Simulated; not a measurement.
Molecular dynamics of Ag₁₁Te₈Au₄, charge -1

The input (input.yaml):

```yaml
accuracy: low
crystal:
  lattice:
    - [-5.282683, 5.282683, 5.282683]
    - [5.282683, -5.282683, 5.282683]
    - [5.282683, 5.282683, -5.282683]
  atoms:
    - { symbol: Ag, position: [0.51158162, 0.52980965, 0.18027463] }
    - { symbol: Ag, position: [0.4478577, 0.56454727, 0.8701018] }
    - { symbol: Ag, position: [0.77751632, 0.75336285, -0.15255722] }
    - { symbol: Ag, position: [0.47488631, 0.23693506, 0.2132396] }
    - { symbol: Ag, position: [0.63399325, 0.37972365, 0.82804693] }
    - { symbol: Ag, position: [0.19779923, 0.24296415, 0.85428552] }
    - { symbol: Ag, position: [-0.18344813, -0.03159727, 0.63878591] }
    - { symbol: Ag, position: [0.10856038, 0.9884584, 0.12458375] }
    - { symbol: Ag, position: [0.68078657, 0.3229337, 0.5487014] }
    - { symbol: Ag, position: [1.01484364, 0.5550511, 0.38878747] }
    - { symbol: Ag, position: [0.0295091, 0.71057821, 0.80365458] }
    - { symbol: Te, position: [0.38985579, -0.26967205, 0.70529507] }
    - { symbol: Te, position: [0.86299659, 0.65928035, 0.16064467] }
    - { symbol: Te, position: [0.88638478, 1.123038, 1.00899508] }
    - { symbol: Te, position: [-0.21103515, 0.64973665, 0.49855848] }
    - { symbol: Te, position: [0.42518578, -0.15594875, 0.09289423] }
    - { symbol: Te, position: [1.40969676, 0.75475183, 0.39009796] }
    - { symbol: Te, position: [0.34952442, 1.01575758, 0.6427681] }
    - { symbol: Te, position: [0.26021277, 0.2647414, 0.49459089] }
    - { symbol: Au, position: [0.20837294, 0.3725423, 0.20569699] }
    - { symbol: Au, position: [-0.02208761, 0.33081412, 0.59984965] }
    - { symbol: Au, position: [-0.0439507, 0.37991216, -0.09855536] }
    - { symbol: Au, position: [0.84302096, 0.2212718, 0.27076172] }
total_charge: -1
basis:
  ecutwfc: 420.0
kpoints:
  mp_grid: { grid: [1, 1, 1] }
hamiltonian:
  xc: pbesol
scf:
  occupations: { method: fermi_dirac, width: 0.05 }
  lower_state_search: "off"
md:
  timestep: 3
  n_steps: 400
  ensemble: nvt_nose_hoover
  temperature: 1120.0
  initial_velocities: maxwell_boltzmann
  seed: 534542
  nose_hoover: { tau: 100.0, chain_length: 3 }
```

Launched with:

```bash
$ dft run input.yaml --threads 2 --pin off --max-ram 5120MiB --backend cpu --events-out ev --progress --plain --runs-dir out
```

It goes on from the last frame of an earlier run, with new velocities.

Output, in part (step lines):

```
md step     0: t =     0.00 fs  T =  1120.0 K  F+E_penalty+E_count = -189967.45687371 eV  E_kin = 3.184966 eV  conserved = -189964.27190733 eV  (11 SCF iters)
md step     1: t =     3.00 fs  T =  1116.1 K  F+E_penalty+E_count = -189967.44572486 eV  E_kin = 3.173799 eV  conserved = -189964.27192797 eV  (8 SCF iters)
md step     2: t =     6.00 fs  T =  1113.1 K  F+E_penalty+E_count = -189967.43722956 eV  E_kin = 3.165294 eV  conserved = -189964.27195979 eV  (8 SCF iters)
md step     3: t =     9.00 fs  T =  1110.9 K  F+E_penalty+E_count = -189967.43110698 eV  E_kin = 3.159192 eV  conserved = -189964.27199618 eV  (8 SCF iters)
md step     4: t =    12.00 fs  T =  1109.5 K  F+E_penalty+E_count = -189967.42701748 eV  E_kin = 3.155171 eV  conserved = -189964.27202989 eV  (8 SCF iters)
md step     5: t =    15.00 fs  T =  1108.7 K  F+E_penalty+E_count = -189967.42466649 eV  E_kin = 3.152950 eV  conserved = -189964.27205453 eV  (3 SCF iters)
md step     6: t =    18.00 fs  T =  1108.5 K  F+E_penalty+E_count = -189967.42389355 eV  E_kin = 3.152379 eV  conserved = -189964.27206595 eV  (3 SCF iters)
md step     7: t =    21.00 fs  T =  1108.9 K  F+E_penalty+E_count = -189967.42473045 eV  E_kin = 3.153491 eV  conserved = -189964.27206300 eV  (3 SCF iters)
[... lines left out ...]
md step   400: t =  1200.00 fs  T =  1435.5 K  F+E_penalty+E_count = -189969.15557449 eV  E_kin = 4.082208 eV  conserved = -189964.27393827 eV  (8 SCF iters)
```

The steps, from the saved trajectory:

| time (fs) | T (K) | potential energy less start (eV) | conserved less start (meV/atom) |
| --- | --- | --- | --- |
| 0 | 1120 | 0.000 | 0.00 |
| 39 | 1131 | -0.027 | 0.00 |
| 78 | 1263 | -0.422 | -0.01 |
| 117 | 1515 | -1.375 | -0.04 |
| 156 | 1199 | -1.320 | -0.03 |
| 195 | 1037 | -1.522 | -0.05 |
| 234 | 1286 | -2.582 | -0.10 |
| 273 | 1097 | -2.315 | -0.07 |
| 312 | 896 | -1.878 | -0.05 |
| 351 | 942 | -1.982 | -0.06 |
| 390 | 1008 | -2.004 | -0.07 |
| 429 | 1064 | -1.872 | -0.05 |
| 468 | 1263 | -2.035 | -0.06 |
| 507 | 1319 | -1.875 | -0.04 |
| 546 | 1227 | -1.481 | -0.04 |
| 585 | 1219 | -1.440 | -0.05 |
| 624 | 1308 | -1.798 | -0.06 |
| 663 | 1018 | -1.411 | -0.05 |
| 702 | 775 | -1.195 | -0.02 |
| 741 | 1052 | -2.321 | -0.09 |
| 780 | 1056 | -2.614 | -0.07 |
| 819 | 925 | -2.428 | -0.07 |
| 858 | 1040 | -2.795 | -0.09 |
| 897 | 1077 | -2.866 | -0.09 |
| 936 | 870 | -2.180 | -0.04 |
| 975 | 1117 | -2.462 | -0.10 |
| 1014 | 946 | -1.240 | -0.03 |
| 1053 | 894 | -0.563 | -0.02 |
| 1092 | 1326 | -1.409 | -0.06 |
| 1131 | 1225 | -0.992 | -0.02 |
| 1170 | 1219 | -0.993 | -0.03 |

All steps were run. The conserved energy stayed within 0.11 meV per atom of its start (net change -0.088 meV per atom), so the integration is sound. A run of 1.2 ps of so small a system gives no equilibrium averages. Limits of this set-up: coarse k mesh, a small cell, in which the defect meets its images, a typed lattice constant that wasn't relaxed here, low accuracy level, charged cell in a uniform background, uncorrected.

Mean squared displacements from the first frame to the last, about the centre of mass: Ag 2.82 Å², Te 0.61 Å², Au 1.01 Å².

Last frame:

```xyz
23
Lattice="-5.2827 5.2827 5.2827 5.2827 -5.2827 5.2827 5.2827 5.2827 -5.2827" Properties=species:S:1:pos:R:3
Ag -0.089 -0.571 3.761
Ag 6.493 5.410 1.336
Ag -1.906 0.317 7.573
Ag -0.169 1.712 2.352
Ag 4.536 7.231 -0.447
Ag 2.807 4.835 -3.257
Ag 3.301 2.070 -3.215
Ag 6.305 -4.818 4.622
Ag 0.511 5.971 2.214
Ag 0.024 4.508 5.677
Ag 7.469 0.674 -0.350
Te 0.747 7.180 -2.837
Te -0.064 2.172 7.846
Te 6.721 2.856 5.539
Te 7.730 -2.133 -0.630
Te -2.860 3.367 0.727
Te -1.504 5.424 9.113
Te 6.907 -0.580 4.813
Te 2.695 2.555 0.905
Au 1.893 -0.269 1.817
Au 4.718 2.166 -0.812
Au 2.118 -2.509 3.423
Au -1.632 4.127 3.478
```

The run took 15 min on 2 threads of Intel(R) Xeon(R) Platinum 8488C (Sapphire Rapids) (shared host), peak memory 0.93 GiB.
